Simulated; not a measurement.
# TiH₃ (doublet): the correlation ladder at distance Ti1–H3 = 1.935 Å, def2-SVP

How much of the correlation energy of TiH₃ (doublet) does each wave-function method recover here?

Computed with an electronic-structure code, Gaussian basis. Level: def2-SVP, core rule «outside noble gas», up to 9 orbitals frozen.

The runs, in order: UHF; CCSD(T) on ROHF; CCSD(T) on UHF; CISD as a restricted active space (open shells left free, so some higher excitations enter); CCSDT(Q) on ROHF; CCSDT(Q) on UHF; CISDTQ; CCSDTQ on ROHF; CCSDTQ on UHF; CASSCF and MRCISD+Q, 3 electrons in 3 orbitals; CASSCF and NEVPT2, 3 electrons in 3 orbitals; Full CI.

12 further runs of the same task are left out: 12 for a known fault of the program. Runs told in other sessions of the task aren't counted.

### Step 1. The system

The geometry derives from a PBE0/def2-TZVP stationary point (not a proven minimum). One bond is set to the value named and the two fragments are kept rigid.

4 atoms, charge 0, spin multiplicity 2.

Atoms are counted from 1 here; the program's logs count them from 0.

Bond lengths: Ti1–H2 1.731 Å, Ti1–H3 1.935 Å, Ti1–H4 1.731 Å. Angles: H2–Ti1–H3 120.0°, H2–Ti1–H4 120.0°, H3–Ti1–H4 120.0°.

In the tables R marks a restricted open-shell determinant and U an unrestricted one; 'pair' is the active space of 3 electrons in 3 orbitals; energies count from the table's Hartree-Fock row.

### Step 2. UHF

Input file in.yaml:

```yaml
crystal:
  periodic: [false, false, false]
  atoms:
    - {symbol: Ti, position_ang: [0.002045, -0.003479, 0.000011]}
    - {symbol: H, position_ang: [1.733215, 0.010218, 0.006477]}
    - {symbol: H, position_ang: [-0.978670, 1.664573, -0.005056]}
    - {symbol: H, position_ang: [-0.851682, -1.509574, -0.001923]}
basis:
  gaussian: {orbitals: def2-SVP}
magnetization: {spin_polarized: true, initial_magnetization: 1}
hamiltonian: {xc: hf}
output: {orbitals: {seedname: orbitals}}
```

The run is started by

```sh
$ dft run in.yaml --threads 1 --pin off --events-out ev --progress --plain --max-ram 2880MiB --backend cpu
```

The program printed:

```text
Functional definition: HF
  name "HF"
  cite "Fock, Z. Phys. 61, 126 (1930) doi:10.1007/BF01340294"
  parent pbe
  exchange = exact_x
  correlation = 0
508 factors; integrals over basis functions are off by at most 1.8e-3 eV
mean field evaluation 1: about -23123.4131 eV, gradient 2.0e1 eV
mean field evaluation 2: about -23123.4450 eV, gradient 2.0e1 eV
mean field evaluation 4: about -23128.2526 eV, gradient 3.0e0 eV
mean field evaluation 8: about -23128.4798 eV, gradient 3.8e-1 eV
mean field evaluation 16: about -23128.4986 eV, gradient 1.1e-5 eV
mean field evaluation 32: about -23128.4632 eV, gradient 7.7e-2 eV
mean field evaluation 64: about -23128.4082 eV, gradient 7.9e-2 eV
mean field evaluation 96: about -23128.4498 eV, gradient 5.8e-1 eV
mean field evaluation 128: about -23125.7956 eV, gradient 1.6e1 eV
mean field evaluation 160: about -23128.0980 eV, gradient 6.1e0 eV
mean field evaluation 192: about -23127.0791 eV, gradient 6.8e-1 eV
mean field evaluation 224: about -23125.7643 eV, gradient 1.3e0 eV
mean field evaluation 256: about -23125.7541 eV, gradient 1.2e0 eV
mean field evaluation 288: about -23128.4874 eV, gradient 2.9e-1 eV
mean field evaluation 320: about -23125.8610 eV, gradient 5.4e-1 eV
mean field -23128.49858747 eV, -849.9566460301 hartree, gradient 4.8e-6 eV, S^2 0.780438; 6 other end points of the search recorded, 0 dependent functions left out
reference -23128.49858747 eV, -849.9566460301 hartree; 13, 12 occupied and 33, 34 virtual orbitals, 508 factors
Total energy: -23128.49858747 eV, -849.9566460301 hartree
```

Wall time 1.9 s (1 thread of AMD EPYC 7R13, shared host).

From the report: ⟨S²⟩ of the determinant 0.780 (pure doublet: 0.75).

### Step 3. CCSD(T) on ROHF

Changes to in.yaml since step 2:

```diff
@@ -9,4 +9,4 @@
   gaussian: {orbitals: def2-SVP}
-magnetization: {spin_polarized: true, initial_magnetization: 1}
-hamiltonian: {xc: hf}
-output: {orbitals: {seedname: orbitals}}
+magnetization: {spin_polarized: false, initial_magnetization: 1}
+correlation: {method: ccsd_t, electrons: outside_noble_gas}
+output: {forces: true}
```

Launched as before.

The program printed, cut to the lines that bear on the results:

```text
Functional definition: HF
  name "HF"
  cite "Fock, Z. Phys. 61, 126 (1930) doi:10.1007/BF01340294"
  parent pbe
[...]
508 factors; integrals over basis functions are off by at most 1.8e-3 eV
[...]
mean field -23128.41538914 eV, -849.9535885480 hartree, gradient 2.5e-6 eV, S^2 0.750000; 20 other end points of the search recorded, 0 dependent functions left out
[...]
determinant -23128.41538914 eV, -849.9535885480 hartree, with singles and doubles -23131.64264794 eV, -850.0721881214 hartree
determinant -23128.35355549 eV, -849.9513162031 hartree, with singles and doubles -23131.50112754 eV, -850.0669873424 hartree
determinant -23128.34023312 eV, -849.9508266151 hartree, with singles and doubles -23131.49475137 eV, -850.0667530227 hartree
determinant -23126.94476501 eV, -849.8995441080 hartree, with singles and doubles -23130.12745461 eV, -850.0165057936 hartree
[...]
9 core orbitals not correlated: weight in the atoms' cores, before any rotation towards them, 0.999 or more for the frozen orbitals, at most 0.000 for the correlated occupied ones
reference -23128.41538914 eV, -849.9535885480 hartree; 4, 3 occupied and 33, 34 virtual orbitals, 508 factors
second order -2.39193510 eV of doubles, -0.01529132 eV of singles
cycle   1  -3.23010796 eV  change    2.8e-6 eV  update   3.1e-6
[...]
cycle  13  -3.23010993 eV  change   -2.0e-8 eV  update   2.8e-8
perturbative correction -0.12179746 eV, -0.0044759741 hartree
[...]
Total energy: -23131.76729653 eV, -850.0767688726 hartree
Atom 0 at     0.002045    -0.003479     0.000011 Å, force    -0.767710     1.305761    -0.003966 eV/Å
Atom 1 at     1.733215     0.010218     0.006477 Å, force     0.145008    -0.035861     0.000573 eV/Å
Atom 2 at    -0.978670     1.664573    -0.005056 Å, force     0.661874    -1.125750     0.003419 eV/Å
Atom 3 at    -0.851682    -1.509574    -0.001923 Å, force    -0.039172    -0.144150    -0.000026 eV/Å
Dipole moment:     0.059137    -0.100583     0.000306 e Å
```

Wall time 11 s (1 thread of AMD EPYC 7R13, shared host).

From the report: correlation -3.3519 eV; T1 0.048; largest double amplitude 0.05.

### Step 4. CCSD(T) on UHF

Changes to in.yaml since step 3:

```diff
@@ -9,3 +9,3 @@
   gaussian: {orbitals: def2-SVP}
-magnetization: {spin_polarized: false, initial_magnetization: 1}
+magnetization: {spin_polarized: true, initial_magnetization: 1}
 correlation: {method: ccsd_t, electrons: outside_noble_gas}
```

The command is unchanged.

The program printed, cut to the lines that bear on the results:

```text
Functional definition: HF
  name "HF"
  cite "Fock, Z. Phys. 61, 126 (1930) doi:10.1007/BF01340294"
  parent pbe
[...]
508 factors; integrals over basis functions are off by at most 1.8e-3 eV
[...]
mean field -23128.49858747 eV, -849.9566460301 hartree, gradient 4.0e-6 eV, S^2 0.780437; 33 other end points of the search recorded, 0 dependent functions left out
determinant -23128.49858747 eV, -849.9566460301 hartree, with singles and doubles -23131.67145609 eV, -850.0732468011 hartree
determinant -23128.42592712 eV, -849.9539758114 hartree, with singles and doubles -23131.54097633 eV, -850.0684517587 hartree
determinant -23128.40836402 eV, -849.9533303793 hartree, with singles and doubles -23131.53487790 eV, -850.0682276452 hartree
determinant -23127.03633150 eV, -849.9029091142 hartree, with singles and doubles -23130.15931111 eV, -850.0176764982 hartree
[...]
9 core orbitals not correlated: weight in the atoms' cores, before any rotation towards them, 0.999 or more for the frozen orbitals, at most 0.000 for the correlated occupied ones
reference -23128.49858747 eV, -849.9566460301 hartree; 4, 3 occupied and 33, 34 virtual orbitals, 508 factors
second order -2.37150404 eV of doubles, -0.00000000 eV of singles
cycle   1  -3.17671930 eV  change    2.9e-6 eV  update   2.9e-6
[...]
cycle  11  -3.17672120 eV  change   -6.0e-8 eV  update   4.0e-8
perturbative correction -0.11901028 eV, -0.0043735471 hartree
[...]
Total energy: -23131.79431894 eV, -850.0777619279 hartree
Atom 0 at     0.002045    -0.003479     0.000011 Å, force    -0.767490     1.305386    -0.003965 eV/Å
Atom 1 at     1.733215     0.010218     0.006477 Å, force     0.144261    -0.035957     0.000570 eV/Å
Atom 2 at    -0.978670     1.664573    -0.005056 Å, force     0.661954    -1.125886     0.003420 eV/Å
Atom 3 at    -0.851682    -1.509574    -0.001923 Å, force    -0.038725    -0.143544    -0.000025 eV/Å
Dipole moment:     0.059600    -0.101370     0.000308 e Å
```

Wall time 14 s (1 thread of AMD EPYC 7R13, shared host).

From the report: ⟨S²⟩ of the determinant 0.780 (pure doublet: 0.75); correlation -3.2957 eV; T1 0.043; largest double amplitude 0.05.

### Step 5. CISD as a restricted active space (open shells left free, so some higher excitations enter)

Changes to in.yaml since step 4:

```diff
@@ -9,4 +9,3 @@
   gaussian: {orbitals: def2-SVP}
-magnetization: {spin_polarized: true, initial_magnetization: 1}
-correlation: {method: ccsd_t, electrons: outside_noble_gas}
-output: {forces: true}
+magnetization: {spin_polarized: false, initial_magnetization: 1}
+correlation: {active_space: {ras: {orbitals: [3, 1, 33], electrons: 7, max_holes: 2, max_particles: 2}, fixed_orbitals: true}}
```

Same command.

The program printed, cut to the lines that bear on the results:

```text
Functional definition: HF
  name "HF"
  cite "Fock, Z. Phys. 61, 126 (1930) doi:10.1007/BF01340294"
  parent pbe
[...]
508 factors; integrals over basis functions are off by at most 1.8e-3 eV
[...]
mean field -23128.41538914 eV, -849.9535885480 hartree, gradient 2.5e-6 eV, S^2 0.750000; 17 other end points of the search recorded, 0 dependent functions left out
reference -23128.41538914 eV, -849.9535885480 hartree; 13, 12 occupied and 33, 34 virtual orbitals, 508 factors
state -23131.48451131 eV, -850.0663767073 hartree
Total energy: -23131.48451131 eV, -850.0663767073 hartree
```

Run time: 2.8 s. Hardware: 1 thread of AMD EPYC 7R13, shared host.

From the report: 7,377 determinants.

### Step 6. CCSDT(Q) on ROHF

Changes to in.yaml since step 5:

```diff
@@ -10,2 +10,2 @@
 magnetization: {spin_polarized: false, initial_magnetization: 1}
-correlation: {active_space: {ras: {orbitals: [3, 1, 33], electrons: 7, max_holes: 2, max_particles: 2}, fixed_orbitals: true}}
+correlation: {method: ccsdt_q, electrons: outside_noble_gas}
```

Launched as before.

The program printed, cut to the lines that bear on the results:

```text
Functional definition: HF
  name "HF"
  cite "Fock, Z. Phys. 61, 126 (1930) doi:10.1007/BF01340294"
  parent pbe
[...]
897 factors; integrals over basis functions are off by at most 2.6e-7 eV
[...]
mean field -23128.41541942 eV, -849.9535896607 hartree, gradient 3.1e-6 eV, S^2 0.750000; 20 other end points of the search recorded, 0 dependent functions left out
[...]
determinant -23128.41541942 eV, -849.9535896607 hartree, with singles and doubles -23131.64268429 eV, -850.0721894570 hartree
determinant -23128.35358425 eV, -849.9513172601 hartree, with singles and doubles -23131.50115898 eV, -850.0669884978 hartree
determinant -23128.34026360 eV, -849.9508277353 hartree, with singles and doubles -23131.49478400 eV, -850.0667542218 hartree
determinant -23126.94480302 eV, -849.8995455050 hartree, with singles and doubles -23130.12749595 eV, -850.0165073126 hartree
[...]
determinant -23128.41541942 eV, -849.9535896607 hartree, with singles and doubles -23131.64553617 eV, -850.0722942617 hartree
determinant -23128.35358425 eV, -849.9513172601 hartree, with singles and doubles -23131.50391611 eV, -850.0670898207 hartree
determinant -23128.34026360 eV, -849.9508277353 hartree, with singles and doubles -23131.49711228 eV, -850.0668397845 hartree
9 core orbitals not correlated: weight in the atoms' cores, before any rotation towards them, 0.999 or more for the frozen orbitals, at most 0.000 for the correlated occupied ones
reference -23128.41541942 eV, -849.9535896607 hartree; 4, 3 occupied and 33, 34 virtual orbitals, 897 factors
second order -2.39195882 eV of doubles, -0.01529126 eV of singles
cycle   1  -2.85958577 eV  change   -4.5e-1 eV  update   9.3e-2
[...]
cycle  25  -3.39668680 eV  change   -3.1e-7 eV  update   6.1e-7
perturbative correction -0.00083047 eV, -0.0000305191 hartree
Total energy: -23131.81293669 eV, -850.0784461173 hartree
```

It took 23 s on 1 thread of AMD EPYC 7R13, shared host; peak memory 0.28 GiB.

From the report: correlation -3.3975 eV; T1 0.049; largest double amplitude 0.06.

### Step 7. CCSDT(Q) on UHF

Changes to in.yaml since step 6:

```diff
@@ -9,3 +9,3 @@
   gaussian: {orbitals: def2-SVP}
-magnetization: {spin_polarized: false, initial_magnetization: 1}
+magnetization: {spin_polarized: true, initial_magnetization: 1}
 correlation: {method: ccsdt_q, electrons: outside_noble_gas}
```

Same command.

The program printed, cut to the lines that bear on the results:

```text
Functional definition: HF
  name "HF"
  cite "Fock, Z. Phys. 61, 126 (1930) doi:10.1007/BF01340294"
  parent pbe
[...]
897 factors; integrals over basis functions are off by at most 2.6e-7 eV
[...]
mean field -23128.49861753 eV, -849.9566471347 hartree, gradient 9.6e-6 eV, S^2 0.780437; 32 other end points of the search recorded, 0 dependent functions left out
determinant -23128.49861753 eV, -849.9566471347 hartree, with singles and doubles -23131.67149291 eV, -850.0732481542 hartree
determinant -23128.42595584 eV, -849.9539768670 hartree, with singles and doubles -23131.54100774 eV, -850.0684529127 hartree
determinant -23128.40839444 eV, -849.9533314973 hartree, with singles and doubles -23131.53491059 eV, -850.0682288468 hartree
determinant -23127.03636983 eV, -849.9029105231 hartree, with singles and doubles -23130.15935295 eV, -850.0176780358 hartree
[...]
determinant -23128.49861753 eV, -849.9566471347 hartree, with singles and doubles -23131.67534586 eV, -850.0733897475 hartree
determinant -23128.42595584 eV, -849.9539768670 hartree, with singles and doubles -23131.54430121 eV, -850.0685739455 hartree
determinant -23128.40839444 eV, -849.9533314973 hartree, with singles and doubles -23131.53756718 eV, -850.0683264746 hartree
9 core orbitals not correlated: weight in the atoms' cores, before any rotation towards them, 0.999 or more for the frozen orbitals, at most 0.000 for the correlated occupied ones
reference -23128.49861753 eV, -849.9566471347 hartree; 4, 3 occupied and 33, 34 virtual orbitals, 897 factors
second order -2.37152721 eV of doubles, -0.00000000 eV of singles
cycle   1  -2.81956625 eV  change   -4.5e-1 eV  update   8.9e-2
[...]
cycle  25  -3.34296925 eV  change   -6.2e-7 eV  update   5.4e-7
perturbative correction -0.00668639 eV, -0.0002457203 hartree
Total energy: -23131.84827317 eV, -850.0797447091 hartree
```

Wall time 30 s (1 thread of AMD EPYC 7R13, shared host); peak memory 0.27 GiB.

From the report: ⟨S²⟩ of the determinant 0.780 (pure doublet: 0.75); correlation -3.3497 eV; T1 0.045; largest double amplitude 0.06.

### Step 8. CISDTQ

Changes to in.yaml since step 7:

```diff
@@ -9,3 +9,3 @@
   gaussian: {orbitals: def2-SVP}
-magnetization: {spin_polarized: true, initial_magnetization: 1}
-correlation: {method: ccsdt_q, electrons: outside_noble_gas}
+magnetization: {spin_polarized: false, initial_magnetization: 1}
+correlation: {active_space: {ras: {orbitals: [3, 1, 33], electrons: 7, max_holes: 4, max_particles: 4}, fixed_orbitals: true}}
```

The run is started by

```sh
$ dft run in.yaml --threads 2 --pin off --events-out ev --progress --plain --max-ram 34560MiB --backend cuda --devices 0, --max-vram 37GiB
```

The program printed, cut to the lines that bear on the results:

```text
Functional definition: HF
  name "HF"
  cite "Fock, Z. Phys. 61, 126 (1930) doi:10.1007/BF01340294"
  parent pbe
[...]
508 factors; integrals over basis functions are off by at most 1.8e-3 eV
[...]
mean field -23128.41538914 eV, -849.9535885480 hartree, gradient 2.5e-6 eV, S^2 0.750000; 17 other end points of the search recorded, 0 dependent functions left out
reference -23128.41538914 eV, -849.9535885480 hartree; 13, 12 occupied and 33, 34 virtual orbitals, 508 factors
state -23131.79862171 eV, -850.0779200515 hartree
Total energy: -23131.79862171 eV, -850.0779200515 hartree
```

Run time: 12 s. Hardware: 1 × H100 (card shared with other runs) with 2 threads of AMD EPYC 7R13, shared host; peak host memory 0.89 GiB.

From the report: 2,910,801 determinants.

### Step 9. CCSDTQ on ROHF

Changes to in.yaml since step 8:

```diff
@@ -10,2 +10,2 @@
 magnetization: {spin_polarized: false, initial_magnetization: 1}
-correlation: {active_space: {ras: {orbitals: [3, 1, 33], electrons: 7, max_holes: 4, max_particles: 4}, fixed_orbitals: true}}
+correlation: {method: ccsdtq, electrons: outside_noble_gas}
```

Same command.

The program printed, cut to the lines that bear on the results:

```text
Functional definition: HF
  name "HF"
  cite "Fock, Z. Phys. 61, 126 (1930) doi:10.1007/BF01340294"
  parent pbe
[...]
897 factors; integrals over basis functions are off by at most 2.6e-7 eV
[...]
mean field -23128.41541942 eV, -849.9535896607 hartree, gradient 3.1e-6 eV, S^2 0.750000; 20 other end points of the search recorded, 0 dependent functions left out
[...]
determinant -23128.41541942 eV, -849.9535896607 hartree, with singles and doubles -23131.64268316 eV, -850.0721894157 hartree
determinant -23128.35358425 eV, -849.9513172601 hartree, with singles and doubles -23131.50115774 eV, -850.0669884525 hartree
determinant -23128.34026360 eV, -849.9508277353 hartree, with singles and doubles -23131.49478308 eV, -850.0667541879 hartree
determinant -23126.94480302 eV, -849.8995455050 hartree, with singles and doubles -23130.12749470 eV, -850.0165072669 hartree
[...]
determinant -23124.93894314 eV, -849.8258315137 hartree, with singles and doubles -23127.71731479 eV, -849.9279347888 hartree
determinant -23128.41541942 eV, -849.9535896607 hartree, with singles and doubles -23131.64553504 eV, -850.0722942202 hartree
determinant -23128.35358425 eV, -849.9513172601 hartree, with singles and doubles -23131.50391517 eV, -850.0670897860 hartree
determinant -23128.34026360 eV, -849.9508277353 hartree, with singles and doubles -23131.49711152 eV, -850.0668397564 hartree
9 core orbitals not correlated: weight in the atoms' cores, before any rotation towards them, 0.999 or more for the frozen orbitals, at most 0.000 for the correlated occupied ones
reference -23128.41541942 eV, -849.9535896607 hartree; 4, 3 occupied and 33, 34 virtual orbitals, 897 factors
second order -2.39195882 eV of doubles, -0.01529126 eV of singles
cycle   1  -2.85958741 eV  change   -4.5e-1 eV  update   9.3e-2
[...]
cycle  28  -3.39782486 eV  change   -7.6e-7 eV  update   7.2e-7
Total energy: -23131.81324428 eV, -850.0784574213 hartree
```

Run time: 27 s. Hardware: 1 × H100 (card shared with other runs) with 2 threads of AMD EPYC 7R13, shared host; peak host memory 0.88 GiB.

From the report: correlation -3.3978 eV; T1 0.048; largest double amplitude 0.06.

### Step 10. CCSDTQ on UHF

Changes to in.yaml since step 9:

```diff
@@ -9,3 +9,3 @@
   gaussian: {orbitals: def2-SVP}
-magnetization: {spin_polarized: false, initial_magnetization: 1}
+magnetization: {spin_polarized: true, initial_magnetization: 1}
 correlation: {method: ccsdtq, electrons: outside_noble_gas}
```

Same command.

The program printed, cut to the lines that bear on the results:

```text
Functional definition: HF
  name "HF"
  cite "Fock, Z. Phys. 61, 126 (1930) doi:10.1007/BF01340294"
  parent pbe
[...]
897 factors; integrals over basis functions are off by at most 2.6e-7 eV
[...]
mean field -23128.49861753 eV, -849.9566471347 hartree, gradient 9.6e-6 eV, S^2 0.780437; 33 other end points of the search recorded, 0 dependent functions left out
determinant -23128.49861753 eV, -849.9566471347 hartree, with singles and doubles -23131.67149191 eV, -850.0732481175 hartree
determinant -23128.42595584 eV, -849.9539768670 hartree, with singles and doubles -23131.54100672 eV, -850.0684528752 hartree
determinant -23128.40839444 eV, -849.9533314973 hartree, with singles and doubles -23131.53490951 eV, -850.0682288071 hartree
determinant -23127.03636983 eV, -849.9029105231 hartree, with singles and doubles -23130.15935112 eV, -850.0176779687 hartree
[...]
determinant -23125.06873423 eV, -849.8306012483 hartree, with singles and doubles -23127.97091483 eV, -849.9372544183 hartree
determinant -23128.49861753 eV, -849.9566471347 hartree, with singles and doubles -23131.67534491 eV, -850.0733897126 hartree
determinant -23128.42595584 eV, -849.9539768670 hartree, with singles and doubles -23131.54430051 eV, -850.0685739200 hartree
determinant -23128.40839444 eV, -849.9533314973 hartree, with singles and doubles -23131.53756632 eV, -850.0683264430 hartree
9 core orbitals not correlated: weight in the atoms' cores, before any rotation towards them, 0.999 or more for the frozen orbitals, at most 0.000 for the correlated occupied ones
reference -23128.49861753 eV, -849.9566471347 hartree; 4, 3 occupied and 33, 34 virtual orbitals, 897 factors
second order -2.37152721 eV of doubles, -0.00000000 eV of singles
cycle   1  -2.81956785 eV  change   -4.5e-1 eV  update   8.9e-2
[...]
cycle  27  -3.34438908 eV  change   -5.0e-7 eV  update   7.9e-7
Total energy: -23131.84300661 eV, -850.0795511665 hartree
```

Wall time 24 s (1 × H100 (card shared with other runs) with 2 threads of AMD EPYC 7R13, shared host); peak host memory 0.88 GiB.

From the report: ⟨S²⟩ of the determinant 0.780 (pure doublet: 0.75); correlation -3.3444 eV; T1 0.044; largest double amplitude 0.06.

(Continued in part 2 of 2.)
